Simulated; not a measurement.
# The first electron to leave Ag²⁺

Ag²⁺ stands in [Kr] 4d9. From which sub-shell is an electron easiest to take? Each removal is a run of its own. The parent's configuration is the lowest that an earlier search found at this level.

The numbers are computed with a radial shooting solver on a logarithmic mesh, Libxc functionals (non-relativistic Kohn-Sham, PBE, spin-polarised, spherical densities, point nucleus; open shells are filled with parallel spins first), except any that are marked as measured or tabulated.

3 further runs of the same task are left out: 3 set aside as unsound or not needed.

### 1 Starting point

- element: silver (Z = 47)
- charge: +2
- electrons: 45
- configuration: [Kr] 4d9

The outer shells:

Ag²⁺
```
[Kr] core
4d [↑↓][↑↓][↑↓][↑↓][↑ ]
```

In the logs a row gives level, spin channel, occupation and eigenvalue; Etot, Ekin, Encl (electron-nucleus), Eh (Hartree) and Exc are energies, all in hartree; err is the last residual, it the number of iterations.

### 2 The parent, Ag²⁺

From an earlier run at this level the parent has E = -5198.493406 hartree and these outer levels (eV):

| level | occupation | energy (eV) |
| --- | --- | --- |
| 3d up | 5 | -386.17 |
| 3d down | 5 | -386.00 |
| 4s up | 1 | -110.53 |
| 4s down | 1 | -109.76 |
| 4p up | 3 | -79.353 |
| 4p down | 3 | -78.577 |
| 4d up | 5 | -29.630 |
| 4d down | 4 | -28.896 |

### 3 Remove 4d: [Kr] 4d8

Input:

```text
Z 47
configuration [Kr] 4d8
relativity non-relativistic
functional pbe,pbe
spin polarised
nucleus point
```

The program printed:

```text
1s      1   1.0000        -902.85643674
2s      1   1.0000        -131.44741176
2p      1   3.0000        -122.41733969
3s      1   1.0000         -25.17170791
3p      1   3.0000         -21.53478845
3d      1   5.0000         -14.81584776
4s      1   1.0000          -4.66995725
4p      1   3.0000          -3.51656914
4d      1   5.0000          -1.65378254
1s      2   1.0000        -902.85644706
2s      2   1.0000        -131.43135282
2p      2   3.0000        -122.40551827
3s      2   1.0000         -25.16430798
3p      2   3.0000         -21.52610765
3d      2   5.0000         -14.80207324
4s      2   1.0000          -4.60924062
4p      2   3.0000          -3.45523100
4d      2   3.0000          -1.59509436
Etot -5197.16891772253
Ekin 5195.048588499947
Encl -12315.00514191243
Eh 2067.3571332672113
Exc -144.56949757725732
err 8.098483018441364e-09
it 14
```

E − E(parent) = 36.041 eV.

### 4 Remove 4p: [Ar] 3d10 4s2 4p5 4d9

Input:

```text
Z 47
configuration [Ar] 3d10 4s2 4p5 4d9
relativity non-relativistic
functional pbe,pbe
spin polarised
nucleus point
```

The program printed:

```text
1s      1   1.0000        -902.99660446
2s      1   1.0000        -131.53521303
2p      1   3.0000        -122.51238186
3s      1   1.0000         -25.25937257
3p      1   3.0000         -21.62316311
3d      1   5.0000         -14.90120711
4s      1   1.0000          -4.72605126
4p      1   3.0000          -3.56783526
4d      1   5.0000          -1.69055384
1s      2   1.0000        -902.98805983
2s      2   1.0000        -131.52152386
2p      2   3.0000        -122.49778638
3s      2   1.0000         -25.24685217
3p      2   3.0000         -21.60863033
3d      2   5.0000         -14.88377174
4s      2   1.0000          -4.65248967
4p      2   2.0000          -3.49650572
4d      2   4.0000          -1.62993179
Etot -5195.305533044502
Ekin 5193.187687823787
Encl -12308.183335989965
Eh 2064.1236336493885
Exc -144.43351852771337
err 2.0918819569472743e-09
it 15
```

E − E(parent) = 86.746 eV.

### 5 Remove 4s: [Ar] 3d10 4s1 4p6 4d9

Input:

```text
Z 47
configuration [Ar] 3d10 4s1 4p6 4d9
relativity non-relativistic
functional pbe,pbe
spin polarised
nucleus point
```

The program printed:

```text
1s      1   1.0000        -903.01868875
2s      1   1.0000        -131.56114018
2p      1   3.0000        -122.53507145
3s      1   1.0000         -25.28894756
3p      1   3.0000         -21.65211378
3d      1   5.0000         -14.93016591
4s      1   1.0000          -4.74117538
4p      1   3.0000          -3.58102264
4d      1   5.0000          -1.69908871
1s      2   1.0000        -903.00837347
2s      2   1.0000        -131.54459188
2p      2   3.0000        -122.52060074
3s      2   1.0000         -25.27371809
3p      2   3.0000         -21.63578064
3d      2   5.0000         -14.91120002
4s      2   0.0000          -4.66342301
4p      2   3.0000          -3.50698447
4d      2   4.0000          -1.63850782
Etot -5194.14932059051
Ekin 5192.0322211235725
Encl -12305.00181714302
Eh 2063.215862556076
Exc -144.39558712713819
err 9.36977720542305e-09
it 14
```

E − E(parent) = 118.21 eV.

### 6 Remove 3d: [Ar] 3d9 4s2 4p6 4d9

Input:

```text
Z 47
configuration [Ar] 3d9 4s2 4p6 4d9
relativity non-relativistic
functional pbe,pbe
spin polarised
nucleus point
```

The program printed:

```text
1s      1   1.0000        -904.05846594
2s      1   1.0000        -132.71456075
2p      1   3.0000        -123.68274276
3s      1   1.0000         -25.99082823
3p      1   3.0000         -22.37374050
3d      1   5.0000         -15.73770095
4s      1   1.0000          -4.80767824
4p      1   3.0000          -3.63417874
4d      1   5.0000          -1.72433730
1s      2   1.0000        -904.05770805
2s      2   1.0000        -132.62911841
2p      2   3.0000        -123.62051304
3s      2   1.0000         -25.90196920
3p      2   3.0000         -22.28121075
3d      2   4.0000         -15.62766863
4s      2   1.0000          -4.76508316
4p      2   3.0000          -3.59278954
4d      2   4.0000          -1.68766495
Etot -5183.595302737847
Ekin 5181.483512672903
Encl -12259.991054455135
Eh 2038.2372740802718
Exc -143.325035035888
err 2.0641568465328865e-10
it 15
```

E − E(parent) = 405.40 eV.

### 7 Ion rearranged (move 4d to 5s after a removal): [Kr] 4d7 5s1

Input:

```text
Z 47
configuration [Kr] 4d7 5s1
relativity non-relativistic
functional pbe,pbe
spin polarised
nucleus point
```

The program printed:

```text
1s      1   1.0000        -903.09492217
2s      1   1.0000        -131.70406630
2p      1   3.0000        -122.67211465
3s      1   1.0000         -25.41656183
3p      1   3.0000         -21.78024650
3d      1   5.0000         -15.06462148
4s      1   1.0000          -4.89642018
4p      1   3.0000          -3.73552693
4d      1   5.0000          -1.84714341
5s      1   1.0000          -1.21959403
1s      2   1.0000        -903.09343525
2s      2   1.0000        -131.67783307
2p      2   3.0000        -122.65249750
3s      2   1.0000         -25.40329472
3p      2   3.0000         -21.76493532
3d      2   5.0000         -15.04140333
4s      2   1.0000          -4.79535190
4p      2   3.0000          -3.63258348
4d      2   2.0000          -1.74257134
5s      2   0.0000          -1.14193870
Etot -5196.673128518401
Ekin 5194.577877324022
Encl -12304.403071997542
Eh 2057.4157176902017
Exc -144.26365153508334
err 6.828882257564022e-09
it 14
```

E − E(parent) = 49.532 eV.

### 8 Ion rearranged (move 4d to 5p after a removal): [Kr] 4d7 5p1

Input:

```text
Z 47
configuration [Kr] 4d7 5p1
relativity non-relativistic
functional pbe,pbe
spin polarised
nucleus point
```

The program printed:

```text
1s      1   1.0000        -903.13448974
2s      1   1.0000        -131.74337018
2p      1   3.0000        -122.71139564
3s      1   1.0000         -25.45659417
3p      1   3.0000         -21.82032228
3d      1   5.0000         -15.10471109
4s      1   1.0000          -4.93603284
4p      1   3.0000          -3.77459212
4d      1   5.0000          -1.88324075
5p      1   1.0000          -0.96916219
1s      2   1.0000        -903.13338431
2s      2   1.0000        -131.71740969
2p      2   3.0000        -122.69169487
3s      2   1.0000         -25.44376401
3p      2   3.0000         -21.80530623
3d      2   5.0000         -15.08166829
4s      2   1.0000          -4.83544666
4p      2   3.0000          -3.67250947
4d      2   2.0000          -1.78106551
5p      2   0.0000          -0.89865905
Etot -5196.401630101127
Ekin 5194.310637580778
Encl -12302.185250852202
Eh 2055.683959034912
Exc -144.21097586461488
err 6.879192991675213e-09
it 14
```

E − E(parent) = 56.920 eV.

### 9 Results

| case | final configuration | Δ-SCF (eV) | −ε of the level emptied (eV) |
| --- | --- | --- | --- |
| remove 4d | [Kr] 4d8 | 36.041 | 28.896 |
| ion rearranged (move 4d to 5s after a removal) | [Kr] 4d7 5s1 | 49.532 | - |
| ion rearranged (move 4d to 5p after a removal) | [Kr] 4d7 5p1 | 56.920 | - |
| remove 4p | [Ar] 3d10 4s2 4p5 4d9 | 86.746 | 78.577 |
| remove 4s | [Ar] 3d10 4s1 4p6 4d9 | 118.21 | 109.76 |
| remove 3d | [Ar] 3d9 4s2 4p6 4d9 | 405.40 | 386.00 |

What this shows: The 4d electron leaves first, at 36.041 eV; the next cheapest, 4p, costs 86.746 eV. 4d is also the highest occupied level of the parent. NIST lists 34.8 eV (semi-empirical), between the same two configurations. Relativity is left out here, which matters for elements this heavy. Open shells are spherical and high-spin; term and fine-structure splittings are not resolved.

Time and hardware: 7 timed runs behind this took 0.2 to 0.22 s of wall time each (median 0.21 s), on one thread (processor not recorded).
